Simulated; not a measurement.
Program: an electronic-structure code.

Input file:

```yaml
accuracy: low
crystal:
  lattice:
    - [8.264943, 0.0, 0.0]
    - [0.0, 6.876467, 0.0]
    - [0.0, 0.0, 20.964709]
  atoms:
    - { symbol: Sn, position: [0.25, 0.6671839, 0.1046016] }
    - { symbol: Sn, position: [0.0, 0.3328161, 0.161504] }
    - { symbol: P, position: [0.0, 0.8419664, 0.0476992] }
    - { symbol: P, position: [0.0, 0.1580336, 0.0476992] }
    - { symbol: Sn, position: [0.5, 0.6671839, 0.2753087] }
    - { symbol: Sn, position: [0.25, 0.3328161, 0.3322111] }
    - { symbol: P, position: [0.25, 0.8419664, 0.2184063] }
    - { symbol: P, position: [0.25, 0.1580336, 0.2184063] }
    - { symbol: Sn, position: [0.75, 0.6671839, 0.1046016] }
    - { symbol: Sn, position: [0.5, 0.3328161, 0.161504] }
    - { symbol: P, position: [0.5, 0.8419664, 0.0476992] }
    - { symbol: P, position: [0.5, 0.1580336, 0.0476992] }
    - { symbol: Sn, position: [1.0, 0.6671839, 0.2753087] }
    - { symbol: Sn, position: [0.75, 0.3328161, 0.3322111] }
    - { symbol: P, position: [0.75, 0.8419664, 0.2184063] }
    - { symbol: P, position: [0.75, 0.1580336, 0.2184063] }
    - { symbol: C, position: [0.7497914, 0.6533442, 0.434585] }
    - { symbol: H, position: [0.7438168, 0.6522025, 0.4870542] }
basis:
  ecutwfc: 420.0
kpoints:
  mp_grid: { grid: [2, 3, 1] }
hamiltonian:
  xc: pbe
scf:
  occupations: { method: fermi_dirac, width: 0.15 }
  lower_state_search: "off"
  max_iter: 84
md:
  timestep: 0.5
  n_steps: 25
  ensemble: nve
  initial_velocities: zero
  seed: 64059
  initial_site_velocities:
    - { site: 16, velocity: [0.0, 0.0, -0.012175] }
    - { site: 17, velocity: [0.0, 0.0, -0.012175] }
  constraints: [{ sites: [0, 2, 3, 8, 10, 11] }]
  temperature_schedule: [{ n_steps: 10, end_temperature: 100.0 }]
```

Launched with:

```bash
$ dft run input.yaml --threads 4 --pin off --max-ram 10240MiB --backend cpu --events-out ev --progress --plain --runs-dir out
```

Question: Does this input run?

Answer: The input was rejected before any iteration.

```
Error: invalid value for `md.temperature_schedule`: only applies to ensemble: nvt_langevin, nvt_nose_hoover or npt_langevin, whose set-point it moves — drop it or switch ensemble
```

Time and hardware: the PBE dynamics run behind this (18 atoms in its input) lasted 0.04 s of wall time on 4 threads of Arm Neoverse V1, with a peak memory of 0.078 GiB. The host was shared, so the time is rough. The program was a development build.
